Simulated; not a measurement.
# SnSe: rattled cells, part 3 of 3

This session takes SnSe and sets out to compute energies and forces of randomly disturbed cells.

DFT PBE+D3(BJ), scalar-relativistic, plane waves, PAW. The steps go on from the part before.

### Step 9. Point rms move = 0.477 Å

Contents of input.yaml:

```yaml
crystal:
  lattice:
    - [6.1124208676, 0.3805102187, 0.3233739395]
    - [-0.3805102187, -5.8244069243, -0.3419109545]
    - [-0.3233739395, -0.3419109545, -5.9647842763]
  atoms:
    - { symbol: Sn, position: [-0.0194202769, -0.0890310818, -0.0057667276] }
    - { symbol: Sn, position: [0.4690093824, 0.5192022654, 0.0028143941] }
    - { symbol: Sn, position: [0.5303328429, 0.0267201496, 0.5782761743] }
    - { symbol: Sn, position: [0.0556775708, 0.5301511912, 0.4973340534] }
    - { symbol: Se, position: [0.5265501881, -0.0037531927, -0.091234523] }
    - { symbol: Se, position: [0.0605975502, 0.4706580864, -0.0102399448] }
    - { symbol: Se, position: [-0.0807301962, 0.0459117859, 0.464273428] }
    - { symbol: Se, position: [0.4579829387, 0.500140796, 0.5645431456] }
basis:
  ecutwfc: 420
kpoints:
  mp_grid: { grid: [6, 6, 6] }
hamiltonian:
  xc: pbe
  dispersion: d3bj
scf:
  occupations: { method: gaussian, width: 0.05 }
output:
  forces: true
  stress: true
  eigenvalues: true
```

Started as:

```console
dft run input.yaml --threads 2 --pin off --max-ram 5120MiB --backend cpu --events-out ev --progress --plain --runs-dir out
```

The log of the run (excerpt; [...] marks lines left out):

```text
Warning: RAYON_NUM_THREADS=2 ignored (pool sized by the plan → 2); use --threads N
[...]
Pseudopotentials: kind: paw
Pseudopotential: Sn, paw, valence charge 14, recommended cutoff 420 eV (normal), Sn.paw
Pseudopotential: Se, paw, valence charge 16, recommended cutoff 420 eV (normal), Se.paw
Functional definition: PBE
[...]
Crystal: 8 atoms, lattice volume = 210.251 Å³
[...]
  atom   5  Se    -1.16586450     0.28306041   -18.72247992
  atom   6  Se    -1.98135607     0.63777124    -0.02135841
  atom   7  Se     1.46160741     0.02179253    -0.14987423
  atom   8  Se     2.12691953    -0.08729082     1.14259157
[...]
--- Stress (GPa, compression-positive) ---
       10.113958       1.174535       2.364137
        1.174535       5.581949      -1.103392
        2.364137      -1.103392      30.754382
  P = ⅓ Tr σ = 15.4834 GPa (154.834 kbar)
--- Band table (eV; the first three rows and the last of 112) ---
[...]
```

It took 2.4 min on 2 threads of AMD EPYC (Zen 3), shared host; peak memory 1.3 GiB.

### Step 10. rms move = 0.255 Å

Contents of input.yaml:

```yaml
crystal:
  lattice:
    - [6.4411895833, 0.500186601, 0.3197596588]
    - [-0.500186601, -5.7503355633, 0.1595090299]
    - [-0.3197596588, 0.1595090299, -5.9456626322]
  atoms:
    - { symbol: Sn, position: [-0.0563431173, 0.0113426619, -0.0019061444] }
    - { symbol: Sn, position: [0.4887444902, 0.5032330016, 0.0208945686] }
    - { symbol: Sn, position: [0.5036853549, -0.008443573, 0.4949445575] }
    - { symbol: Sn, position: [0.0685323797, 0.5210094676, 0.5040372631] }
    - { symbol: Se, position: [0.4937516301, -0.0157639958, 0.0453060488] }
    - { symbol: Se, position: [0.0194921196, 0.5101929944, -0.0293045268] }
    - { symbol: Se, position: [0.0103139076, -0.0132667825, 0.4866399865] }
    - { symbol: Se, position: [0.4718232352, 0.4916962259, 0.4793882467] }
basis:
  ecutwfc: 420
kpoints:
  mp_grid: { grid: [6, 6, 6] }
hamiltonian:
  xc: pbe
  dispersion: d3bj
scf:
  occupations: { method: gaussian, width: 0.05 }
output:
  forces: true
  stress: true
  eigenvalues: true
  write_density: true
  write_potential: true
  elf: true
  volumetric_format: npy
```

Started as:

```console
dft run input.yaml --threads 2 --pin off --max-ram 5120MiB --backend cpu --events-out ev --progress --plain --runs-dir out
```

The log of the run (excerpt; [...] marks lines left out):

```text
Warning: RAYON_NUM_THREADS=2 ignored (pool sized by the plan → 2); use --threads N
[...]
[... 4 set-up lines as earlier in the session ...]
[...]
Crystal: 8 atoms, lattice volume = 217.931 Å³
[...]
  atom   5  Se     0.00577603    -0.29030875     0.52961930
  atom   6  Se     0.19931563     0.22999025    -0.18051605
  atom   7  Se     0.20463267    -0.21430218     0.04017865
  atom   8  Se     0.68376166    -0.23422763    -0.48084491
[...]
--- Stress (GPa, compression-positive) ---
       -2.247797      -1.193050      -0.400100
       -1.193050       4.842974       0.121437
       -0.400100       0.121437       1.866695
  P = ⅓ Tr σ = 1.4873 GPa (14.873 kbar)
--- Band table (eV; the first three rows and the last of 112) ---
[...]
```

Run time: 2.6 min. Hardware: 2 threads of AMD EPYC (Zen 3), shared host; peak memory 1.3 GiB.

Density in a lattice plane of the grid's cell (edges 6.47 and 5.96 Å, at 0.503 of the third edge), which holds Sn and Se.

Ten even steps from '0' (0.03 e/Å³) to '9' (30.46 e/Å³):
```
972000000001110000000003
210000000000000000000001
000000000000000000000000
000000000000000000000000
000000000000000000000000
000000000000000000000000
000000000000000000000000
122100000012210000000000
244200000039820000000000
122100000037610000000000
000000000001100000000000
000000000000000000000000
000000000000000000000000
000000000000000000000000
000000000000000000000000
000000000001110000000000
110000000013320000000000
882000000013420000000002
```
Columns run along the first of these edges and rows up along the second, over one cell in 24 and 18 even steps from the bottom left corner. Atoms in the plane (fractional): Sn at (0.49, 0.02), Sn at (0.07, 0.50), Se at (0.02, 0.97), Se at (0.47, 0.48).

ELF in the same plane.

Ten even steps from '0' (0.00) to '9' (0.83):
```
236997533320124453258995
678986433443444542258998
999874223344444421137899
887642111233332100014678
544332111234443210001345
333332224678888741001233
322333357899999973101344
100023468986799984113544
000023479852269985114543
100133479852479984114553
333333478987899862014554
444332358899998631002554
333221135777765320001233
444321112344433321000123
888753112233333342111357
999986322331123443224789
778997433310002444236898
226998533300002443248996
```
Columns run along the first of these edges and rows up along the second, over one cell in 24 and 18 even steps from the bottom left corner. Atoms in the plane (fractional): Sn at (0.49, 0.02), Sn at (0.07, 0.50), Se at (0.02, 0.97), Se at (0.47, 0.48).

Both are smooth fields of the valence electrons: close to the nuclei they are not physical.

Maxima of ELF outside the ion cores: 0.84 beside Se, off the lines to its neighbours, 0.8 Å from Se; 0.82 in the shell around Se, 0.9 Å from Se; 0.55 beside Sn, off the lines to its neighbours, 1.4 Å from Sn.

### Step 11. Changing settings: occupations.method cold, occupations.width 0.1, preconditioner none

Changes to input.yaml since step 10:

```diff
@@ -22,10 +22,7 @@
 scf:
-  occupations: { method: gaussian, width: 0.05 }
+  occupations: { method: cold, width: 0.1 }
+  mixing: { preconditioner: none }
 output:
   forces: true
+  eigenvalues: true
   stress: true
-  eigenvalues: true
-  write_density: true
-  write_potential: true
-  elf: true
-  volumetric_format: npy
```

Started as:

```console
dft run input.yaml --threads 2 --pin off --max-ram 5120MiB --backend cpu --events-out ev --progress --plain --runs-dir out
```

The log of the run (excerpt; [...] marks lines left out):

```text
Warning: RAYON_NUM_THREADS=2 ignored (pool sized by the plan → 2); use --threads N
[...]
[... 4 set-up lines as earlier in the session ...]
[...]
Crystal: 8 atoms, lattice volume = 217.931 Å³
[...]
  atom   5  Se     0.00891695    -0.29080086     0.53126272
  atom   6  Se     0.19866755     0.22767396    -0.18290681
  atom   7  Se     0.20050331    -0.21543373     0.03980431
  atom   8  Se     0.68314645    -0.23755587    -0.48413492
[...]
--- Stress (GPa, compression-positive) ---
       -2.242567      -1.191524      -0.399624
       -1.191523       4.831710       0.117932
       -0.399624       0.117932       1.864331
  P = ⅓ Tr σ = 1.4845 GPa (14.845 kbar)
--- Band table (eV; the first three rows and the last of 112) ---
[...]
```

Wall time 2 min (2 threads of AMD EPYC (Zen 3), shared host); peak memory 1.3 GiB.

| run | ending | energy change | pressure (GPa) | gap (eV) | force (eV/Å) | cycles | time |
| --- | --- | --- | --- | --- | --- | --- | --- |
| step 10 | converged | 0 | 1.5 | 0.00 | 1.21 | 7 | 2.6 min |
| variant | converged | 0.0 meV/atom (σ→0) | 1.5 | 0.00 | 1.21 | 8 | 2 min |

Changing the smearing and mixing hardly moves the energy: 0.0 meV/atom.

### Step 12. All points together

All points in order; energies are free energies above the reference cell:

| rms move (Å) | ΔE (meV/atom) | largest force (eV/Å) | shortest distance (Å) | pressure (GPa) | gap on the mesh (eV) |
| --- | --- | --- | --- | --- | --- |
| 0.000 | 0.0 | 0.00 | 2.99 | 0.0 | 0.40 |
| 0.046 | 45.1 | 0.10 | 2.87 | -1.1 | 0.00 |
| 0.097 | 32.3 | 0.17 | 2.84 | -1.8 | 0.04 |
| 0.255 | 129.3 | 1.21 | 2.66 | 1.5 | 0.00 |
| 0.477 | 770.4 | 18.81 | 1.97 | 15.5 | 0.00 |

Where the gap reads zero, the mesh chosen for the insulator is on the coarse side.

### Step 13. Outcome

What follows sums up all 3 parts.

| quantity | value |
| --- | --- |
| costliest cell | 770.4 meV/atom at an rms move of 0.477 Å |
| step 3, run with starting moments, mp_grid.shift [0.5, 0.5, 0.5], spin_polarized true (against step 2) | +1.3 meV/atom; the gap on the mesh goes from 0.40 to 0.64 eV |
| step 6, run with mp_grid.shift [0.5, 0.5, 0.5], pseudopotentials.kind paw, pseudopotentials.source jth (against step 5) | converged |
| step 8, run with ecutwfc 44.1 Ry (against step 7) | -0.7 meV/atom |
| step 11, run with occupations.method cold, occupations.width 0.1, preconditioner none (against step 10) | 0.0 meV/atom |

What this shows: The cost runs from 32.3 to 770.4 meV/atom. Energy over the square of the rms move lies between 2.0 and 21.2 eV/Å² per atom; a harmonic solid under isotropic random moves would keep it roughly constant, while strain and close contacts change it. The gap on the mesh, 0.40 eV at the start, reads zero at rms move = 0.046. Where forces pass 15 eV/Å atoms stand far too close, the PAW spheres overlap strongly and those numbers are rough.
